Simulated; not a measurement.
Molecular dynamics of LiCaTa2O6F

Input file:

```yaml
crystal:
  lattice:
    - [-3.750065, 3.803402, 5.325397]
    - [3.750065, -3.803402, 5.325397]
    - [3.750065, 3.803402, -5.325397]
  atoms:
    - { symbol: Li, position: [0.00367742, 0.56955666, -0.01743952] }
    - { symbol: Li, position: [-0.08994211, -0.05339013, 0.37497156] }
    - { symbol: Ca, position: [0.01660803, 0.52113105, 0.51564469] }
    - { symbol: Ca, position: [0.47777363, 0.51029561, 0.04490439] }
    - { symbol: Ta, position: [-0.02158509, 0.01101073, -0.00480897] }
    - { symbol: Ta, position: [0.50855993, 0.49528921, 0.50582032] }
    - { symbol: Ta, position: [0.50130996, -0.01285375, 0.01404448] }
    - { symbol: Ta, position: [0.46152022, -0.01512992, 0.48508424] }
    - { symbol: O, position: [0.80950349, 0.05142077, 0.14873255] }
    - { symbol: O, position: [0.80033448, 0.07517502, 0.77523223] }
    - { symbol: O, position: [0.82668291, 0.65902316, 0.75921313] }
    - { symbol: O, position: [0.45931633, 0.00882484, 0.75894481] }
    - { symbol: O, position: [0.54177403, 0.28313368, 0.60374713] }
    - { symbol: O, position: [0.56347185, 0.31245728, 0.24380423] }
    - { symbol: O, position: [0.40573613, 0.63073719, 0.33929595] }
    - { symbol: O, position: [0.45775671, 0.66647315, 0.77542972] }
    - { symbol: O, position: [0.55440545, 0.89977913, 0.25526218] }
    - { symbol: O, position: [0.17656371, 0.3009947, 0.2860973] }
    - { symbol: O, position: [0.19617328, 0.94540025, 0.91205344] }
    - { symbol: O, position: [0.15398409, 0.90148833, 0.26229714] }
    - { symbol: F, position: [0.12109123, 0.39999816, 0.74276928] }
    - { symbol: F, position: [0.83889312, 0.63975535, 0.26651754] }
basis:
  ecutwfc: 420.0
kpoints:
  mp_grid: { grid: [2, 2, 2] }
hamiltonian:
  xc: pbe
scf:
  occupations: { method: fermi_dirac, width: 0.05 }
  lower_state_search: "off"
md:
  timestep: 1
  n_steps: 210
  ensemble: nvt_langevin
  temperature: 800.0
  initial_velocities: maxwell_boltzmann
  seed: 285164
  friction: 0.05
```

Run as:

```bash
$ dft run input.yaml --threads 2 --pin off --max-ram 5120MiB --backend cpu --events-out ev --progress --plain --runs-dir out
```

It goes on from the last frame of an earlier run, with new velocities.

Output, in part (step lines):

```
md step     0: t =     0.00 fs  T =   763.6 K  F+E_penalty+E_count = -52227.19582346 eV  E_kin = 2.171568 eV  (10 SCF iters)
md step     1: t =     1.00 fs  T =   723.3 K  F+E_penalty+E_count = -52227.17753145 eV  E_kin = 2.056764 eV  (9 SCF iters)
md step     2: t =     2.00 fs  T =   787.9 K  F+E_penalty+E_count = -52227.15161520 eV  E_kin = 2.240555 eV  (9 SCF iters)
md step     3: t =     3.00 fs  T =   882.3 K  F+E_penalty+E_count = -52227.11831031 eV  E_kin = 2.508949 eV  (9 SCF iters)
md step     4: t =     4.00 fs  T =   900.2 K  F+E_penalty+E_count = -52227.07634485 eV  E_kin = 2.560018 eV  (9 SCF iters)
md step     5: t =     5.00 fs  T =   877.1 K  F+E_penalty+E_count = -52227.02397395 eV  E_kin = 2.494199 eV  (7 SCF iters)
md step     6: t =     6.00 fs  T =   906.0 K  F+E_penalty+E_count = -52226.96050895 eV  E_kin = 2.576551 eV  (7 SCF iters)
md step     7: t =     7.00 fs  T =   800.9 K  F+E_penalty+E_count = -52226.89902484 eV  E_kin = 2.277543 eV  (7 SCF iters)
[... lines left out ...]
md step   210: t =   210.00 fs  T =   822.9 K  F+E_penalty+E_count = -52226.42729342 eV  E_kin = 2.340155 eV  (9 SCF iters)
```

The steps, from the saved trajectory:

```csv
time (fs),T (K),potential energy less start (eV)
0.0,764,0.000
7.0,801,0.297
14.0,768,0.747
21.0,694,0.967
28.0,862,0.633
35.0,657,0.461
42.0,793,0.552
49.0,591,0.628
56.0,567,0.534
63.0,597,0.469
70.0,837,0.821
77.0,691,1.108
84.0,637,0.976
91.0,553,0.800
98.0,897,0.602
105.0,853,0.851
112.0,604,1.304
119.0,652,1.385
126.0,842,1.052
133.0,901,0.840
140.0,945,0.444
147.0,672,0.592
154.0,703,0.766
161.0,624,0.773
168.0,994,0.639
175.0,673,0.521
182.0,680,0.293
189.0,714,0.465
196.0,794,0.576
203.0,851,0.653
210.0,823,0.769
```

All steps were run. A run of 0.21 ps of so small a system gives no equilibrium averages. Limits of this set-up: coarse k mesh.

Mean squared displacements from the first frame to the last, about the centre of mass: Li 0.88 Å², Ca 0.08 Å², Ta 0.02 Å², O 0.10 Å², F 0.06 Å².

Last frame:

```xyz
22
Lattice="-3.7501 3.8034 5.3254 3.7501 -3.8034 5.3254 3.7501 3.8034 -5.3254" Properties=species:S:1:pos:R:3
Li 2.922 -2.583 2.555
Li 2.173 1.199 -2.877
Ca 3.819 -0.254 0.008
Ca 0.034 -0.151 5.078
Ta 0.187 -0.081 0.152
Ta 1.742 1.975 2.715
Ta -1.969 1.848 2.666
Ta 0.020 3.549 -0.203
O -2.317 3.381 3.896
O -0.104 5.674 0.509
O 2.427 3.361 3.892
O 1.550 4.168 -1.257
O 1.485 3.297 1.267
O 0.118 1.804 3.576
O 2.537 0.495 4.035
O 3.814 1.912 1.821
O 2.381 -0.417 6.741
O 1.599 0.347 1.295
O 6.138 0.536 1.298
O 3.634 -2.105 4.546
F 3.791 1.777 -1.265
F 0.305 1.890 6.751
```

The run took 22 min on 2 threads of Arm Neoverse V1, on a shared host, peak memory 0.97 GiB.
